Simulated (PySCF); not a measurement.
**SiSe (SMILES [Si][Se]): B3LYP/STO-6G**

What is the vertical singlet–triplet gap of SiSe at B3LYP/STO-6G? Input form: a Python script.

The results are computed with PySCF 2.14.0.

7 further runs of the same task are left out: 7 set aside as unsound or not needed.

### Step 1. The molecule

The species is SiSe (2 atoms), meant as a singlet with charge 0. As SMILES, `[Si][Se]`. Geometry: relaxed at PBE0-D4/def2-TZVP.

Bond lengths: Si1–Se2 2.062 Å.

### Step 2. The energy at B3LYP/STO-6G

Contents of calc.py:

```python
from pyscf import gto, dft

molecule = gto.M(
    atom='''
Si     0.000000     0.000000     0.059413
Se     0.000000     0.000000     3.955367
''',
    basis='sto-6g',
    spin=0,
    verbose=4,
    unit='bohr',
    max_memory=1860,
)

ks = dft.RKS(molecule, xc='b3lyp')
ks.conv_tol = 1e-10
ks.grids.level = 5
ks.kernel()
if not ks.converged:
    ks = ks.newton().run(ks.mo_coeff, ks.mo_occ)

etot = ks.e_tot
print('Final energy', etot)
```

Launch:

```bash
$ OMP_NUM_THREADS=1 python calc.py
```

Standard output:

```text
PySCF version 2.14.0

[INPUT] num. atoms = 2
[INPUT] num. electrons = 48
[INPUT] charge = 0
[INPUT] spin (= nelec alpha-beta = 2S) = 0
[INPUT] symmetry False subgroup None
[INPUT] Mole.unit = bohr
[INPUT] Symbol           X                Y                Z      unit          X                Y                Z       unit  Magmom
[INPUT]  1 Si     0.000000000000   0.000000000000   0.031440005632 AA    0.000000000000   0.000000000000   0.059413000000 Bohr   0.0
[INPUT]  2 Se     0.000000000000   0.000000000000   2.093090077225 AA    0.000000000000   0.000000000000   3.955367000000 Bohr   0.0

nuclear repulsion = 122.178033929559
number of shells = 13
number of NR pGTOs = 162
number of NR cGTOs = 27
basis = sto-6g
ecp = {}

******** <class 'pyscf.dft.rks.RKS'> ********
method = RKS
initial guess = minao
damping factor = 0
level_shift factor = 0
DIIS = <class 'pyscf.scf.diis.CDIIS'>
diis_start_cycle = 1
diis_space = 8
diis_damp = 0
SCF conv_tol = 1e-10
SCF conv_tol_grad = None
SCF max_cycles = 50
direct_scf = True
direct_scf_tol = 1e-13
XC library pyscf.dft.libxc version 7.0.0
    S. Lehtola, C. Steigemann, M. J.T. Oliveira, and M. A.L. Marques.,  SoftwareX 7, 1–5 (2018)
XC functionals = b3lyp
    P. J. Stephens, F. J. Devlin, C. F. Chabalowski, and M. J. Frisch.,  J. Phys. Chem. 98, 11623 (1994)
radial grids:
    Treutler-Ahlrichs [JCP 102, 346 (1995); DOI:10.1063/1.469408] (M4) radial grids

becke partition: Becke, JCP 88, 2547 (1988); DOI:10.1063/1.454033
pruning grids: <function nwchem_prune>
grids dens level: 5
symmetrized grids: False
atomic radii adjust function: <function treutler_atomic_radii_adjust>
small_rho_cutoff = 0
Set gradient conv threshold to 1e-05
Initial guess from minao.
tot grids = 88288
init E= -2674.88436251985
  HOMO = -0.386673848837849  LUMO = -0.146667163137594  gap/eV = 6.53091
cycle= 1 E= -2677.15485603756  delta_E= -2.27  |g|= 0.629  |ddm|= 2.17
  HOMO = -0.065202729988395  LUMO = 0.11645109812027  gap/eV = 4.94305
cycle= 2 E= -2674.85561362096  delta_E=  2.3  |g|= 1.82  |ddm|= 4.91
  HOMO = -0.146338681831903  LUMO = 0.0591049888913151  gap/eV = 5.59041
cycle= 3 E= -2677.47195241535  delta_E= -2.62  |g|= 0.111  |ddm|= 3.96
  HOMO = -0.156921142474148  LUMO = 0.0604061280555389  gap/eV = 5.91378
cycle= 4 E= -2677.47519863586  delta_E= -0.00325  |g|= 0.0761  |ddm|= 0.0752
  HOMO = -0.157148081541855  LUMO = 0.057163814108276  gap/eV = 5.83172
cycle= 5 E= -2677.47745591992  delta_E= -0.00226  |g|= 0.034  |ddm|= 0.0776
  HOMO = -0.157851013354741  LUMO = 0.0561557749680139  gap/eV = 5.82342
cycle= 6 E= -2677.47800440399  delta_E= -0.000548  |g|= 0.000914  |ddm|= 0.063
  HOMO = -0.157820954019774  LUMO = 0.056107272083801  gap/eV = 5.82128
cycle= 7 E= -2677.47800479511  delta_E= -3.91e-07  |g|= 0.000164  |ddm|= 0.00161
  HOMO = -0.157817242630024  LUMO = 0.0561112549404279  gap/eV = 5.82129
cycle= 8 E= -2677.47800480734  delta_E= -1.22e-08  |g|= 1.55e-05  |ddm|= 0.000261
  HOMO = -0.157817216873903  LUMO = 0.0561118872462698  gap/eV = 5.82131
cycle= 9 E= -2677.47800480744  delta_E= -1.01e-10  |g|= 2.71e-06  |ddm|= 2.21e-05
  HOMO = -0.157817200362796  LUMO = 0.056112006472182  gap/eV = 5.82131
cycle= 10 E= -2677.47800480744  delta_E= -2.73e-12  |g|= 1.69e-07  |ddm|= 4.41e-06
  HOMO = -0.157817195596272  LUMO = 0.0561120363187799  gap/eV = 5.82131
Extra cycle  E= -2677.47800480744  delta_E= 4.55e-13  |g|= 4.83e-07  |ddm|= 1.14e-06
converged SCF energy = -2677.47800480744
Final energy -2677.478004807439
```

It took 3.9 s on 1 thread of Arm Neoverse V1, shared host; peak memory 0.21 GiB.

### Step 3. The triplet

Contents of run.py:

```python
from pyscf import gto, dft

mol = gto.M(
    atom='''
Si     0.000000     0.000000     0.031440
Se     0.000000     0.000000     2.093090
''',
    verbose=4,
    spin=2,
    max_memory=1860,
    basis='sto-6g',
    charge=0,
)

mf = dft.UKS(mol)
mf.xc = 'b3lyp'
mf.grids.level = 5
mf.conv_tol = 1e-10
mf.kernel()
if not mf.converged:
    mf = mf.newton().run(mf.mo_coeff, mf.mo_occ)

e_final = mf.e_tot
print(f'total energy: {e_final:.8f} hartree')
```

Launch:

```bash
$ OMP_NUM_THREADS=1 python run.py
```

Standard output:

```text
PySCF version 2.14.0

[INPUT] num. atoms = 2
[INPUT] num. electrons = 48
[INPUT] charge = 0
[INPUT] spin (= nelec alpha-beta = 2S) = 2
[INPUT] symmetry False subgroup None
[INPUT] Mole.unit = angstrom
[INPUT] Symbol           X                Y                Z      unit          X                Y                Z       unit  Magmom
[INPUT]  1 Si     0.000000000000   0.000000000000   0.031440000000 AA    0.000000000000   0.000000000000   0.059412989356 Bohr   0.0
[INPUT]  2 Se     0.000000000000   0.000000000000   2.093090000000 AA    0.000000000000   0.000000000000   3.955366854066 Bohr   0.0

nuclear repulsion = 122.178038172299
number of shells = 13
number of NR pGTOs = 162
number of NR cGTOs = 27
basis = sto-6g
ecp = {}

[... 32 lines left out ...]
[... the frontier-level lines of each cycle are left out ...]
[... 9 lines left out ...]
[... 11 lines left out ...]
[... 11 lines left out ...]
[... 11 lines left out ...]
[... 5 lines left out ...]

cycle= 9 E= -2677.33960101966  delta_E= -7.69e-10  |g|= 4.04e-06  |ddm|= 8.14e-05


cycle= 10 E= -2677.33960101978  delta_E= -1.16e-10  |g|= 2.32e-06  |ddm|= 4.61e-05


cycle= 11 E= -2677.33960101979  delta_E= -1.36e-11  |g|= 1.68e-07  |ddm|= 1.44e-05


Extra cycle  E= -2677.33960101979  delta_E= 1.82e-12  |g|= 3.65e-07  |ddm|= 1.54e-06
converged SCF energy = -2677.33960101979  <S^2> = 2.00702  2S+1 = 3.0046763
total energy: -2677.33960102 hartree
```

Run time: 5.4 s. Hardware: 1 thread of Arm Neoverse V1, shared host; peak memory 0.21 GiB.

### Step 4. Summary of results

At B3LYP/STO-6G:

```
                                        quantity           value
                           singlet: total energy  -2677.47800 Eh
                          singlet: dipole moment          2.50 D
                            singlet: HOMO energy        -4.29 eV
                            singlet: LUMO energy         1.53 eV
                          singlet: HOMO–LUMO gap         5.82 eV
                           triplet: total energy  -2677.33960 Eh
                          triplet: dipole moment          2.73 D
     triplet: HOMO energy (highest over α and β)        -0.51 eV
                                   triplet: ⟨S²⟩           2.007
vertical energy of the triplet above the singlet        3.766 eV
```

**Reading.** At this shape the triplet lies 3.77 eV (87 kcal/mol) above the singlet. In a minimal basis such a difference can be off by several eV, whatever the method.
